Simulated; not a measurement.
## Molecular dynamics of Na₃Si₂Bi₂C₂O₁₄, charge -1

The input (input.yaml):

```yaml
crystal:
  lattice:
    - [5.411255, 0.0, 0.0]
    - [0.0, 7.025413, 0.0]
    - [-0.1932, 0.0, 9.402691]
  atoms:
    - { symbol: Na, position: [0.768704, 0.007306, 0.779254] }
    - { symbol: Na, position: [0.231296, 0.507306, 0.220746] }
    - { symbol: Na, position: [0.231296, 0.992694, 0.220746] }
    - { symbol: Si, position: [0.290379, 0.25, 0.583667] }
    - { symbol: Si, position: [0.709621, 0.75, 0.416333] }
    - { symbol: Bi, position: [0.214669, 0.75, 0.634074] }
    - { symbol: Bi, position: [0.785331, 0.25, 0.365926] }
    - { symbol: C, position: [0.272002, 0.75, 0.931705] }
    - { symbol: C, position: [0.727998, 0.25, 0.068295] }
    - { symbol: O, position: [0.704489, 0.25, 0.934027] }
    - { symbol: O, position: [0.052042, 0.75, 0.864752] }
    - { symbol: O, position: [0.468856, 0.75, 0.84669] }
    - { symbol: O, position: [0.175488, 0.064801, 0.670303] }
    - { symbol: O, position: [0.175488, 0.435199, 0.670303] }
    - { symbol: O, position: [0.80209, 0.75, 0.587794] }
    - { symbol: O, position: [0.598985, 0.25, 0.587982] }
    - { symbol: O, position: [0.401015, 0.75, 0.412018] }
    - { symbol: O, position: [0.19791, 0.25, 0.412206] }
    - { symbol: O, position: [0.824512, 0.564801, 0.329697] }
    - { symbol: O, position: [0.824512, 0.935199, 0.329697] }
    - { symbol: O, position: [0.531144, 0.25, 0.15331] }
    - { symbol: O, position: [0.947958, 0.25, 0.135248] }
    - { symbol: O, position: [0.295511, 0.75, 0.065973] }
total_charge: -1
basis:
  ecutwfc: 420.0
kpoints:
  mp_grid: { grid: [2, 2, 1] }
hamiltonian:
  xc: lda
scf:
  occupations: { method: fermi_dirac, width: 0.05 }
  lower_state_search: "off"
md:
  timestep: 1.5
  n_steps: 50
  ensemble: nvt_nose_hoover
  temperature: 1500.0
  initial_velocities: maxwell_boltzmann
  seed: 553203
  nose_hoover: { tau: 100.0, chain_length: 1 }
```

Launched with:

```bash
$ dft run input.yaml --threads 1 --pin off --max-ram 3072MiB --backend cpu --events-out ev --progress --plain --runs-dir out
```

It starts from an unrelaxed structure (largest force component 2.67 eV/Å).

Output, in part (one step line in 2):

```
md step     0: t =     0.00 fs  T =  1500.0 K  F+E_penalty+E_count = -38048.07447637 eV  E_kin = 4.265580 eV  conserved = -38043.80889640 eV  (13 SCF iters)
md step     2: t =     3.00 fs  T =  1386.7 K  F+E_penalty+E_count = -38047.75131513 eV  E_kin = 3.943426 eV  conserved = -38043.80793706 eV  (10 SCF iters)
md step     4: t =     6.00 fs  T =  1110.1 K  F+E_penalty+E_count = -38046.94926880 eV  E_kin = 3.156875 eV  conserved = -38043.79301554 eV  (9 SCF iters)
md step     6: t =     9.00 fs  T =   953.7 K  F+E_penalty+E_count = -38046.49966182 eV  E_kin = 2.711942 eV  conserved = -38043.79011296 eV  (7 SCF iters)
md step     8: t =    12.00 fs  T =   987.1 K  F+E_penalty+E_count = -38046.60050251 eV  E_kin = 2.807048 eV  conserved = -38043.79928740 eV  (8 SCF iters)
md step    10: t =    15.00 fs  T =  1038.0 K  F+E_penalty+E_count = -38046.74261387 eV  E_kin = 2.951675 eV  conserved = -38043.80217731 eV  (15 SCF iters)
md step    12: t =    18.00 fs  T =  1045.2 K  F+E_penalty+E_count = -38046.74956455 eV  E_kin = 2.972362 eV  conserved = -38043.79563425 eV  (9 SCF iters)
md step    14: t =    21.00 fs  T =  1088.0 K  F+E_penalty+E_count = -38046.86848068 eV  E_kin = 3.093852 eV  conserved = -38043.80205414 eV  (7 SCF iters)
md step    16: t =    24.00 fs  T =  1050.4 K  F+E_penalty+E_count = -38046.75667836 eV  E_kin = 2.987095 eV  conserved = -38043.80767580 eV  (8 SCF iters)
md step    18: t =    27.00 fs  T =   865.6 K  F+E_penalty+E_count = -38046.20490383 eV  E_kin = 2.461481 eV  conserved = -38043.79249195 eV  (8 SCF iters)
md step    20: t =    30.00 fs  T =   771.2 K  F+E_penalty+E_count = -38045.92831440 eV  E_kin = 2.193200 eV  conserved = -38043.79515182 eV  (9 SCF iters)
md step    22: t =    33.00 fs  T =   765.4 K  F+E_penalty+E_count = -38045.90133712 eV  E_kin = 2.176708 eV  conserved = -38043.79697255 eV  (7 SCF iters)
md step    24: t =    36.00 fs  T =   793.7 K  F+E_penalty+E_count = -38045.96438815 eV  E_kin = 2.256989 eV  conserved = -38043.79413980 eV  (5 SCF iters)
md step    26: t =    39.00 fs  T =   887.0 K  F+E_penalty+E_count = -38046.21555237 eV  E_kin = 2.522347 eV  conserved = -38043.79748778 eV  (6 SCF iters)
md step    28: t =    42.00 fs  T =   988.1 K  F+E_penalty+E_count = -38046.48537638 eV  E_kin = 2.809851 eV  conserved = -38043.80146667 eV  (6 SCF iters)
md step    30: t =    45.00 fs  T =  1007.6 K  F+E_penalty+E_count = -38046.52297541 eV  E_kin = 2.865342 eV  conserved = -38043.80852631 eV  (12 SCF iters)
md step    32: t =    48.00 fs  T =   841.2 K  F+E_penalty+E_count = -38046.01904887 eV  E_kin = 2.392008 eV  conserved = -38043.80277374 eV  (8 SCF iters)
md step    34: t =    51.00 fs  T =   651.1 K  F+E_penalty+E_count = -38045.44194679 eV  E_kin = 1.851628 eV  conserved = -38043.78715770 eV  (8 SCF iters)
md step    36: t =    54.00 fs  T =   685.1 K  F+E_penalty+E_count = -38045.53086748 eV  E_kin = 1.948134 eV  conserved = -38043.80037800 eV  (11 SCF iters)
md step    38: t =    57.00 fs  T =   744.8 K  F+E_penalty+E_count = -38045.67686399 eV  E_kin = 2.118125 eV  conserved = -38043.80113911 eV  (12 SCF iters)
md step    40: t =    60.00 fs  T =   761.6 K  F+E_penalty+E_count = -38045.69128136 eV  E_kin = 2.165732 eV  conserved = -38043.79580231 eV  (14 SCF iters)
md step    42: t =    63.00 fs  T =   800.0 K  F+E_penalty+E_count = -38045.77292283 eV  E_kin = 2.275069 eV  conserved = -38043.79891282 eV  (9 SCF iters)
md step    44: t =    66.00 fs  T =   798.7 K  F+E_penalty+E_count = -38045.73895918 eV  E_kin = 2.271254 eV  conserved = -38043.80250499 eV  (8 SCF iters)
md step    46: t =    69.00 fs  T =   706.4 K  F+E_penalty+E_count = -38045.43717324 eV  E_kin = 2.008790 eV  conserved = -38043.79666467 eV  (10 SCF iters)
md step    48: t =    72.00 fs  T =   625.9 K  F+E_penalty+E_count = -38045.17401108 eV  E_kin = 1.780026 eV  conserved = -38043.79338306 eV  (8 SCF iters)
md step    50: t =    75.00 fs  T =   662.8 K  F+E_penalty+E_count = -38045.24430603 eV  E_kin = 1.884799 eV  conserved = -38043.79057044 eV  (14 SCF iters)
```

The run went to its last step. The conserved energy stayed within 0.95 meV per atom of its start (net change 0.8 meV per atom), so the integration is sound. The mean temperature of the second half is 48 % below the set value. A run of 0.075 ps of so small a system gives no equilibrium averages. Limits of this set-up: coarse k mesh, charged cell in a uniform background, uncorrected.

Mean squared displacements from the first frame to the last, about the centre of mass: Na 0.05 Å², Si 0.08 Å², Bi 0.01 Å², C 0.15 Å², O 0.34 Å².

Last frame:

```xyz
23
Lattice="5.4113 0.0000 0.0000 0.0000 7.0254 0.0000 -0.1932 0.0000 9.4027" Properties=species:S:1:pos:R:3
Na 4.080 -0.016 7.409
Na 1.315 3.782 2.336
Na 1.225 6.888 2.008
Si 1.302 1.884 5.226
Si 3.892 5.395 3.828
Bi 0.987 5.200 6.021
Bi 4.227 1.637 3.485
C 1.052 5.448 8.863
C 4.315 1.743 0.865
O 4.079 1.379 9.078
O -0.014 5.254 7.990
O 2.094 5.679 8.217
O 1.314 0.472 6.352
O 0.327 3.168 5.547
O 4.547 5.937 5.090
O 2.902 2.449 4.960
O 2.192 5.428 4.069
O 0.877 1.521 3.675
O 4.355 3.879 3.166
O 4.107 6.500 2.596
O 3.151 1.898 1.527
O 5.362 2.038 1.587
O 0.940 5.379 0.596
```

Time of the run: 12 min on 1 thread of Intel(R) Xeon(R) Processor @ 2.50GHz (Skylake/Cascade Lake), with other jobs on the host, peak memory 0.7 GiB.
